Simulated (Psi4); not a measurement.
# A workflow on BaS (SMILES [S][Ba])

Wanted: a structure relaxation (singlet BaS, MP2/def2-SVP), then a single-point energy (doublet BaS+, UMP2/def2-SVP), then a geometry optimisation (doublet BaS+, UMP2/def2-SVP), then a single-point energy (singlet BaS, MP2/def2-SVP) of BaS. 

Program for the calculation: Psi4 1.11.

**Measured values to compare with.**

From Huber and Herzberg, Constants of Diatomic Molecules, for the gas: bond length 2.5074 Å.

The results are compared with them further down.

### 1 The system as given

BaS: 2 atoms, total charge 0, spin state singlet. As SMILES, `[S][Ba]`. Geometry: the measured bond length. The run starts from this shape.

Bond lengths: S1–Ba2 2.507 Å.

### 2 A structure relaxation at MP2/def2-SVP (density fitting, core potential, density fitting for correlation) (run 1)

bas.dat reads:

```
memory 1.6 GB

molecule {
  S
  Ba 1 R2

  R2 = 2.5074
  units angstrom
  symmetry c1
}

set globals {
  basis def2-SVP
  num_frozen_docc 5
}

e_tot = opt("mp2")
```

On the command line:

```
$ psi4 -i bas.dat -o bas.out -n 1
```

bas.out:

```text
[...]
    !!!  WARNING: ECP capability is in beta. Please check occupations closely.  !!!
[...]
  Running in c1 symmetry.
[...]
  Nuclear repulsion =   33.767390008454974
[...]
  Multiplicity = 1
[...]
  Nalpha       = 13
  Nbeta        = 13
[...]
    Number of basis functions: 48
[...]
   @DF-RHF iter   1:  -422.31990641698326   -1.54346e-01   9.43456e-03 DIIS/ADIIS
[...]
    !!!  WARNING: ECP capability is in beta. Please check occupations closely.  !!!
[...]
   @DF-RHF iter  11:  -422.51839398412159   -5.68434e-14   5.00489e-11 DIIS
[...]
    Orbital Energies [Eh]
    ---------------------
    Doubly Occupied:
       1A    -91.759672     2A     -8.793308     3A     -6.480169
       4A     -6.479277     5A     -6.479277     6A     -1.572838
       7A     -0.900492     8A     -0.870439     9A     -0.870439
      10A     -0.695980    11A     -0.243147    12A     -0.241508
      13A     -0.241508
[...]
  @DF-RHF Final Energy:  -422.51839398412159
   => Energetics <=
    Nuclear Repulsion Energy =             33.1454517701258382
    One-Electron Energy =                -660.0715783905227454
    Two-Electron Energy =                 204.4077326362753126
    Total Energy =                       -422.5183939841215306
[...]
 Multipole Moments:
 ------------------------------------------------------------------------------------
     Multipole            Electronic (a.u.)      Nuclear  (a.u.)        Total (a.u.)
 ------------------------------------------------------------------------------------
 L = 1.  Multiply by 2.5417464519 to convert [e a0] to [Debye]
 Dipole X            :          0.0000000            0.0000000            0.0000000
 Dipole Y            :          0.0000000            0.0000000            0.0000000
 Dipole Z            :         58.5551747          -53.6139802            4.9411944
 Magnitude           :                                                    4.9411944
[...]
  -Total Gradient:
     Atom            X                  Y                   Z
    ------   -----------------  -----------------  -----------------
       1        0.000000000308    -0.000000000000    -0.000041942389
       2       -0.000000000308     0.000000000000     0.000041942392
[...]
    Final optimized geometry and variables:
    Molecular point group: c1
    Full point group: C_inf_v
    Geometry (in Angstrom), charge = 0, multiplicity = 1:
    S
    BA            1          R2
    R2        =    2.5544486252
    Psi4 run time: 0:00:08.03
[...]
```

The script printed:

```text
Optimizer: Optimization complete!
```

Run time: 9.6 s. Hardware: 1 thread of Intel Xeon Platinum 8259CL at 2.50GHz (Skylake/Cascade Lake), shared host; peak memory 0.27 GiB.

Steps, from the record of the run:

```
step  energy from the first frame kept (eV)  largest force (eV/Å)
   0                                 0.0000                0.6682
   1                                -0.0106                0.3417
   2                                -0.0152                0.0283
   3                                -0.0153                0.0022
```

After the run. Bond lengths: S1–Ba2 2.554 Å.

### 3 The doublet cation: a single-point energy at UMP2/def2-SVP (density fitting, core potential, density fitting for correlation) (run 2)

calc.in reads:

```
memory 1600 MB

molecule system {
  1 2
  S
  Ba 1 2.554449
  symmetry c1
}

set {
  basis def2-SVP
  reference uhf
  num_frozen_docc 5
}

e_tot, wfn = energy("mp2", return_wfn=True)
```

On the command line:

```
$ psi4 -i calc.in -o calc.out -n 1
```

calc.out:

```text
[...]
    !!!  WARNING: ECP capability is in beta. Please check occupations closely.  !!!
[...]
  Running in c1 symmetry.
[...]
  Nuclear repulsion =   33.145446907415256
[...]
  Multiplicity = 2
[...]
  Nalpha       = 13
  Nbeta        = 12
[...]
    Number of basis functions: 48
[...]
   @DF-UHF iter   1:  -422.25723492447287   -1.09635e-01   5.46036e-03 DIIS/ADIIS
[...]
   @DF-UHF iter  13:  -422.33272015263628   -1.36424e-12   6.14260e-09 DIIS
[...]
   @S^2 Observed:                7.604067377E-01
[...]
    Orbital Energies [Eh]
    ---------------------
    Alpha Occupied:
       1A    -92.038593     2A     -9.075394     3A     -6.777084
       4A     -6.757071     5A     -6.757071     6A     -1.812760
       7A     -1.163477     8A     -1.100775     9A     -1.100775
      10A     -0.992779    11A     -0.568997    12A     -0.509653
      13A     -0.509653
    Alpha Virtual:
      14A     -0.158941    15A     -0.110793    16A     -0.110793
      17A     -0.107977    18A     -0.105860    19A     -0.105860
      20A     -0.048727    21A     -0.048727    22A     -0.034011
      23A      0.008900    24A      0.019042    25A      0.019042
[...]
  @DF-UHF Final Energy:  -422.33272015263628
   => Energetics <=
    Nuclear Repulsion Energy =             33.1454469074152556
    One-Electron Energy =                -653.4457116905787188
    Two-Electron Energy =                 197.9675446305271862
    Total Energy =                       -422.3327201526362842
  UHF NO Occupations:
  HONO-2 :   11  A 1.9992629
  HONO-1 :   12  A 1.9966404
[...]
 Multipole Moments:
 ------------------------------------------------------------------------------------
     Multipole            Electronic (a.u.)      Nuclear  (a.u.)        Total (a.u.)
 ------------------------------------------------------------------------------------
 L = 1.  Multiply by 2.5417464519 to convert [e a0] to [Debye]
 Dipole X            :          0.0000000            0.0000000            0.0000000
 Dipole Y            :          0.0000000            0.0000000            0.0000000
 Dipole Z            :         56.8076746          -53.6139881            3.1936865
 Magnitude           :                                                    3.1936865
[...]
```

Wall time 3.6 s (1 thread of Intel Xeon Platinum 8259CL at 2.50GHz (Skylake/Cascade Lake), shared host); peak memory 0.19 GiB.

### 4 The doublet cation: a structure relaxation at UMP2/def2-SVP (density fitting, core potential, density fitting for correlation) (run 3)

bas.inp reads:

```
memory 1.6 GB

molecule m {
  1 2
  S      0.00000000     0.00000000    -0.07217620
  Ba     0.00000000     0.00000000     4.75503281
  units au
  symmetry c1
}

set {
  basis def2-SVP
  reference uhf
  num_frozen_docc 5
}

optimize("mp2")
print_variables()
```

On the command line:

```
$ psi4 -i bas.inp -o bas.out -n 1
```

bas.out:

```text
[...]
  Running in c1 symmetry.
[...]
  Nuclear repulsion =   33.145446917368922
[...]
  Multiplicity = 2
[...]
  Nalpha       = 13
  Nbeta        = 12
[...]
    Number of basis functions: 48
[...]
   @DF-UHF iter   1:  -422.25721375395483   -1.09820e-01   5.46152e-03 ADIIS/DIIS
[...]
	DF-SCS-MP2 Total Energy (a.u.)     :  -422.52437510023532
	DF-SOS-MP2 Total Energy (a.u.)     :  -422.52163223763097
[...]
   @DF-UHF iter  11:  -422.33492147919856    2.27374e-13   8.33874e-11 DIIS
[...]
   @S^2 Observed:                7.603068875E-01
[...]
  @DF-UHF Final Energy:  -422.33492147919856
   => Energetics <=
    Nuclear Repulsion Energy =             32.3388363690705845
    One-Electron Energy =                -651.9090153960953558
    Two-Electron Energy =                 197.2352575478261656
    Total Energy =                       -422.3349214791986128
  UHF NO Occupations:
  HONO-2 :   11  A 1.9992162
  HONO-1 :   12  A 1.9967075
[...]
 Multipole Moments:
 ------------------------------------------------------------------------------------
     Multipole            Electronic (a.u.)      Nuclear  (a.u.)        Total (a.u.)
 ------------------------------------------------------------------------------------
 L = 1.  Multiply by 2.5417464519 to convert [e a0] to [Debye]
 Dipole X            :         -0.0000000            0.0000000           -0.0000000
 Dipole Y            :         -0.0000000            0.0000000           -0.0000000
 Dipole Z            :         58.3245633          -54.9512535            3.3733098
 Magnitude           :                                                    3.3733098
[...]
	DF-SCS-MP2 Total Energy (a.u.)     :  -422.52543363663244
	DF-SOS-MP2 Total Energy (a.u.)     :  -422.52282267784142
	DF-SCS(N)-MP2 Total Energy (a.u.)  :  -422.42502413614085
[...]
	DF-MP2 Total Energy (a.u.)         :  -422.53065555421449
[...]
    Final optimized geometry and variables:
    Molecular point group: c1
    Full point group: C_inf_v
    Geometry (in Bohr), charge = 1, multiplicity = 2:
    S            0.000000000000     0.000000000000    -4.016437266460
    BA           0.000000000000     0.000000000000     0.931174273237
  Variable Map:
  ----------------------------------------------------------------------------
  "CURRENT CORRELATION ENERGY"           =>      -0.195734075016
  "CURRENT ENERGY"                       =>    -422.530655554214
  "CURRENT REFERENCE ENERGY"             =>    -422.334921479199
  "DD SOLVATION ENERGY"                  =>       0.000000000000
  "HF KINETIC ENERGY"                    =>     404.698033962463
  "HF POTENTIAL ENERGY"                  =>    -827.032955441661
[...]
```

The script printed:

```text
Optimizer: Optimization complete!
```

Run time: 15 s. Hardware: 1 thread of Intel Xeon Platinum 8259CL at 2.50GHz (Skylake/Cascade Lake), shared host; peak memory 0.65 GiB.

The path in brief:

```
step  energy from the first frame kept (eV)  largest force (eV/Å)
   0                                 0.0000                0.7041
   1                                -0.0193                0.2129
   2                                -0.0216                0.0216
   3                                -0.0216                0.0021
```

After the run. Bond lengths: S1–Ba2 2.618 Å.

### 5 A single-point energy at MP2/def2-SVP (density fitting, core potential, density fitting for correlation) (run 4)

bas.xyz reads:

```xyz
2
BaS
S      0.000000     0.000000    -0.089917
Ba     0.000000     0.000000     2.528246
```

calc.py reads:

```python
import psi4

psi4.set_memory(1600000000)
psi4.set_num_threads(1)
psi4.set_output_file('bas.out', False)

with open('bas.xyz') as f:
    atoms = ''.join(f.readlines()[2:])
mol = psi4.geometry('0 1\n' + atoms + 'symmetry c1')

psi4.set_options({
    'basis': 'def2-SVP',
    'num_frozen_docc': 5,
})

energy_value, wavefunction = psi4.energy("mp2", return_wfn=True)
print('E =', round(energy_value, 9))
```

On the command line:

```
$ python calc.py
```

bas.out:

```text
[...]
    !!!  WARNING: ECP capability is in beta. Please check occupations closely.  !!!
[...]
  Running in c1 symmetry.
[...]
  Nuclear repulsion =   32.338839754132948
[...]
  Multiplicity = 1
[...]
  Nalpha       = 13
  Nbeta        = 13
[...]
    Number of basis functions: 48
[...]
   @DF-RHF iter   1:  -422.31607956145007   -1.92465e-01   9.38407e-03 ADIIS/DIIS
[...]
   @DF-RHF iter  13:  -422.51782075220103   -6.36646e-12   4.55831e-09 DIIS
[...]
    Orbital Energies [Eh]
    ---------------------
    Doubly Occupied:
       1A    -91.759716     2A     -8.791907     3A     -6.478730
       4A     -6.478003     5A     -6.478003     6A     -1.579884
       7A     -0.897538     8A     -0.877213     9A     -0.877213
      10A     -0.698357    11A     -0.241734    12A     -0.235163
      13A     -0.235163
[...]
  @DF-RHF Final Energy:  -422.51782075220103
   => Energetics <=
    Nuclear Repulsion Energy =             32.3388397541329482
    One-Electron Energy =                -658.4560735621396361
    Two-Electron Energy =                 203.5994130558055986
    Total Energy =                       -422.5178207522010325
[...]
 Multipole Moments:
 ------------------------------------------------------------------------------------
     Multipole            Electronic (a.u.)      Nuclear  (a.u.)        Total (a.u.)
 ------------------------------------------------------------------------------------
 L = 1.  Multiply by 2.5417464519 to convert [e a0] to [Debye]
 Dipole X            :          0.0000000            0.0000000            0.0000000
 Dipole Y            :         -0.0000000            0.0000000           -0.0000000
 Dipole Z            :         60.1065816          -54.9512478            5.1553338
 Magnitude           :                                                    5.1553338
[...]
```

Standard output:

```text
E = -422.757848761
```

It took 3.3 s on 1 thread of Intel Xeon Platinum 8259CL at 2.50GHz (Skylake/Cascade Lake), shared host; peak memory 0.19 GiB.

### 6 Outcome

| quantity | value |
| --- | --- |
| run 1, MP2/def2-SVP: total energy at the end | -422.75877 Eh |
| run 1, MP2/def2-SVP: correlation energy (5 core orbitals frozen) | -240.4 mEh |
| run 1, MP2/def2-SVP: bond length | 2.554 Å |
| doublet cation, run 2: total energy | -422.52986 Eh |
| doublet cation, run 2: HOMO energy (Hartree–Fock orbitals) (highest over α and β) | -13.24 eV |
| doublet cation, run 2: LUMO energy (Hartree–Fock orbitals) (lowest over α and β) | -4.49 eV |
| doublet cation, run 2: correlation energy (5 core orbitals frozen) | -197.1 mEh |
| doublet cation, run 2: ⟨S²⟩ of the reference determinant | 0.760 |
| doublet cation, run 3: total energy at the end | -422.53066 Eh |
| doublet cation, run 3: HOMO energy (Hartree–Fock orbitals) (highest over α and β) | -13.01 eV |
| doublet cation, run 3: LUMO energy (Hartree–Fock orbitals) (lowest over α and β) | -4.54 eV |
| doublet cation, run 3: correlation energy (5 core orbitals frozen) | -195.7 mEh |
| doublet cation, run 3: bond length | 2.618 Å |
| doublet cation, run 3: ⟨S²⟩ of the reference determinant | 0.760 |
| run 4, MP2/def2-SVP: total energy | -422.75785 Eh |
| run 4, MP2/def2-SVP: HOMO energy (Hartree–Fock orbitals) | -6.40 eV |
| run 4, MP2/def2-SVP: LUMO energy (Hartree–Fock orbitals) | -0.48 eV |
| run 4, MP2/def2-SVP: HOMO–LUMO gap (Hartree–Fock orbitals) | 5.92 eV |
| run 4, MP2/def2-SVP: correlation energy (5 core orbitals frozen) | -240.0 mEh |
| adiabatic ionisation energy (to the doublet cation, no zero-point term) | 6.207 eV |

**Reading.** The adiabatic ionisation energy (to the doublet cation, no zero-point term) is 6.21 eV (599 kJ/mol). The optimisation (run 1, MP2/def2-SVP) took 4 steps and changed the energy by -0.015 eV. At MP2/def2-SVP: The measured bond length is 2.507 Å (Huber and Herzberg, Constants of Diatomic Molecules); the computed value is 0.047 Å (1.9 %) too high. The optimisation (doublet cation, run 3) took 4 steps and changed the energy by -0.022 eV.
